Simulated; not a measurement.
# Th: response to strain

Th is deformed so: z strained by -3 % at fixed volume. What stress and forces result, by LAPW, PAW and all-electron datasets made for the crystal?

Program: an electronic-structure code. Level of theory: DFT PBE, scalar-relativistic. These are calculated values, not measurements.

### Step 1. The system as given

It takes space group Im-3m (No. 229, cubic). Conventional cell: a = 4.110 Å, b = 4.110 Å, c = 4.110 Å, α = 90.00°, β = 90.00°, γ = 90.00°. Th (site symmetry m-3m) has 8 Th at 3.56 Å as nearest neighbours.

Coordinates:

```
CELL_PARAMETERS angstrom
-2.05500 2.05500 2.05500
2.05500 -2.05500 2.05500
2.05500 2.05500 -2.05500
ATOMIC_POSITIONS crystal
Th 0.00000 0.00000 0.00000
```

### Step 2. The deformed structure

Space group Im-3m before, I4/mmm after.

### Step 3. Full-potential LAPW

Input file input.yaml:

```yaml
crystal:
  lattice:
    - [-2.0865363693, 2.0865363693, 1.99335]
    - [2.0865363693, -2.0865363693, 1.99335]
    - [2.0865363693, 2.0865363693, -1.99335]
  atoms:
    - { symbol: Th, position: [0.0, 0.0, 0.0] }
kpoints:
  mp_grid: { grid: [11, 11, 11] }
scf:
  occupations: { method: fermi_dirac, width: 0.03 }
hamiltonian:
  xc: pbe
  pseudopotentials: { kind: all_electron, lapw: { basis_error: 0.0005 } }
output:
  forces: true
  stress: true
  eigenvalues: true
```

Log, cut to the lines that bear on the results:

```text
LAPW: plane waves up to 6.103 Å⁻¹, error target 5.0e-4 eV per atom; small_component_spin mean_spin; Th in spheres of 1.780 Å, 28 of its electrons in bands, Dirac shells []
[...]
Pseudopotentials: kind: all_electron
Pseudopotential: Th, LAPW, valence charge 28, Koelling and Harmon's equation, gaussian nucleus
Functional definition: PBE
[...]
Crystal: 1 atoms, lattice volume = 34.713 Å³
Basis set: ecut = 141.9230810793724 eV, 139 PW (Γ), exchange–correlation at level 2
Bands: 18, of which v1, the nominal top of the filled ones, is band 14 counted from 1 (13 counted from 0)
Symmetry: 16 space group operations
Space group: I4/mmm (ITA 139), of the structure as read, at distance tolerance 3.3e-5 Å
k-points: 126 of 1331
[...]
SCF iter   1: F=—  HF=-719302.635060 eV  |F-HF|=—  |Δ(HF+E_count)|=         —  Δρ=5.06e-3  dr2=9.45e-3  ethr=3.36e-5  ⟨swp⟩=3.5  Hψ=15956  notcnv=0
[...]
SCF iter   7: F=-719302.636097 eV  HF=-719302.636097 eV  |F-HF|=8.86e-8  |Δ(HF+E_count)|=   5.53e-7  Δρ=1.14e-5  dr2=5.10e-8  ethr=1.60e-9  ⟨swp⟩=3.0  Hψ=7568  notcnv=0
[...]
SCF converged after 7 iterations
Free energy (F): -719302.636097 eV
[...]
E sigma→0 (E₀):  -719302.634053 eV
Entropy (-TS):   -0.004088 eV (-4.088 meV/atom)
Fermi energy:    19.275316 eV
[...]
--- Forces (eV/Å), atoms counted from 1 ---
  atom   1  Th    -0.00000000     0.00000000    -0.00000000
[...]
--- Stress (GPa, compression-positive) ---
       -2.854607       0.000000       0.000000
        0.000000      -2.854607      -0.000000
        0.000000      -0.000000      -3.848602
  P = ⅓ Tr σ = -3.1859 GPa (-31.859 kbar)
--- Band table (eV; the first three rows and the last of 126) ---
  k-point 0: bands = ["-164.2359", "-164.2359", "-164.2301", "-64.8146", "-64.8047", "-64.8047", "-64.8034", "-64.8034", "-20.2933", "2.7614", "2.7614", "2.7832", "14.6871", "20.2747", "20.3701", "20.3701", "20.5473", "20.8055"]
[...]
```

Run time: 5.6 s. Hardware: 1 thread, shared host.

Result: pressure -3.19 GPa; no gap.

### Step 4. PAW on the default files

input.yaml, as its differences from that of step 3:

```diff
@@ -13,3 +13,3 @@
   xc: pbe
-  pseudopotentials: { kind: all_electron, lapw: { basis_error: 0.0005 } }
+  pseudopotentials: { kind: paw }
 output:
@@ -18 +18,2 @@
   eigenvalues: true
+  efg: { contact_densities: true }
```

Log, cut to the lines that bear on the results:

```text
Th: output.efg is read without spin–orbit coupling, which moves field gradients at and beside such atoms by some per cent and up to a factor of two; PAW files take it under magnetization.noncollinear and magnetization.spin_orbit
[...]
Pseudopotentials: kind: paw
Pseudopotential: Th, paw, valence charge 12, recommended cutoff 420 eV (normal)
[... 1 set-up line as earlier in the session ...]
[...]
Crystal: 1 atoms, lattice volume = 34.713 Å³
Basis set: ecut = 420 eV, 659 PW (Γ), exchange–correlation on 48×48×48 points (8 copies of the dense FFT grid, shifted against one another)
Bands: 10, of which v1, the nominal top of the filled ones, is band 6 counted from 1 (5 counted from 0)
[... 2 set-up lines as earlier in the session ...]
k-points: 126 of 1331
[...]
SCF converged after 6 iterations
Free energy (F): -13233.506482 eV
[...]
E sigma→0 (E₀):  -13233.504436 eV
Entropy (-TS):   -0.004092 eV (-4.092 meV/atom)
Fermi energy:    14.288075 eV
[...]
--- Forces (eV/Å), atoms counted from 1 ---
  atom   1  Th     0.00000000    -0.00000000    -0.00000000
[...]
--- Stress (GPa, compression-positive) ---
       -2.908222       0.000000       0.000000
        0.000000      -2.908222      -0.000000
        0.000000      -0.000000      -3.918858
  P = ⅓ Tr σ = -3.2451 GPa (-32.451 kbar)
--- PAW observables at the nuclei: V_zz in 10²¹ V/m², potentials from the cell's mean, atoms counted from 1 ---
  atom   1  Th V_zz =    +0.065532   η = 0.0000   by run symmetry: allowed
            electrostatic potential = -20420.359029 V   contact ρ = 31075030.715129 e/Å³
--- Band table (eV; the first three rows and the last of 126) ---
  k-point 0: bands = ["-25.2918", "-2.2301", "-2.2301", "-2.2080", "9.7017", "15.2917", "15.3727", "15.3727", "15.5490", "15.8227"]
[...]
```

Wall time 2.6 s (1 thread, shared host).

Read from it: pressure -3.25 GPa; no gap; Vzz Th 0.07 (η = 0.00) (10²¹ V/m²).

### Step 5. Datasets made for this crystal

input.yaml, as its differences from that of step 4:

```diff
@@ -13,3 +13,3 @@
   xc: pbe
-  pseudopotentials: { kind: paw }
+  pseudopotentials: { kind: all_electron, datasets: crystal }
 output:
```

Log, cut to the lines that bear on the results:

```text
[...]
band count auto-derived: 18 (N_el = 12.0; filled up to band 6; 10 by the electrons, moments and atoms)
Th: output.efg is read without spin–orbit coupling, which moves field gradients at and beside such atoms by some per cent and up to a factor of two; PAW files take it under magnetization.noncollinear and magnetization.spin_orbit
[...]
[... 1 set-up line as earlier in the session ...]
Pseudopotential: Th, paw, valence charge 12, recommended cutoff 280 eV (normal), Koelling and Harmon's equation, gaussian nucleus
[... 1 set-up line as earlier in the session ...]
[...]
Crystal: 1 atoms, lattice volume = 34.713 Å³
Basis set: ecut = 280 eV, 373 PW (Γ), exchange–correlation on 40×40×40 points (8 copies of the dense FFT grid, shifted against one another)
Bands: 18, of which v1, the nominal top of the filled ones, is band 6 counted from 1 (5 counted from 0)
[... 1 set-up line as earlier in the session ...]
[...]
Fermi energy:    19.275326 eV
[...]
  The terms above E_closure are by the made datasets' own strengths, without shells solved beside the bands.
--- Forces (eV/Å), atoms counted from 1 ---
  atom   1  Th     0.00000000     0.00000000     0.00000000
[...]
--- Stress (GPa, compression-positive) ---
       -2.855291       0.000000       0.000000
        0.000000      -2.855291       0.000000
        0.000000      -0.000000      -3.849529
  P = ⅓ Tr σ = -3.1867 GPa (-31.867 kbar)
--- PAW observables at the nuclei: V_zz in 10²¹ V/m², potentials from the cell's mean, atoms counted from 1 ---
  atom   1  Th V_zz =    +0.020889   η = 0.0000   by run symmetry: allowed
            electrostatic potential = -20420.638850 V   contact ρ = 31047492.416793 e/Å³
--- Band table (eV; the first three rows and the last of 126) ---
  k-point 0: bands = ["-20.2930", "2.7617", "2.7617", "2.7833", "14.6871", "20.2748", "20.3701", "20.3701", "20.5473", "20.8055", "20.8055", "22.1546", "22.1546", "22.3351", "22.7367", "22.9699"]
[...]
```

Run time: 7.3 s. Hardware: 1 thread, shared host.

In short: pressure -3.19 GPa; no gap; Vzz Th 0.02 (η = 0.00) (10²¹ V/m²).

### Step 6. Side by side

Stress (GPa, compression positive):

| method | xx | yy | zz | yz | xz | xy |
| --- | --- | --- | --- | --- | --- | --- |
| LAPW | -2.85 | -2.85 | -3.85 | 0.00 | 0.00 | 0.00 |
| PAW | -2.91 | -2.91 | -3.92 | 0.00 | 0.00 | 0.00 |
| crystal datasets | -2.86 | -2.86 | -3.85 | 0.00 | 0.00 | 0.00 |

| method | pressure (GPa) | Vzz Th (10²¹ V/m²) | SCF cycles, all passes | time |
| --- | --- | --- | --- | --- |
| LAPW | -3.19 | – | 7 | 5.6 s |
| PAW | -3.25 | 0.07 | 6 | 2.6 s |
| crystal datasets | -3.19 | 0.02 | 9 | 7.3 s |

### Step 7. What came out

| quantity | value |
| --- | --- |
| pressure | LAPW -3.19, PAW -3.25, crystal datasets -3.19 GPa |
| largest shear or deviatoric stress (LAPW) | 0.66 GPa |

In words: The largest part of the stress beyond the pressure is 0.66 GPa in size, in the zz component. No run of the undeformed cell stands beside it, so the pressure holds what the given cell had before the change. PAW: stress within 0.07 GPa of LAPW. Crystal datasets: stress within 0.01 GPa of LAPW. Spin-orbit coupling is left out, though the cell holds Th; in elements this heavy it can shift bands and gaps by tenths of an eV.
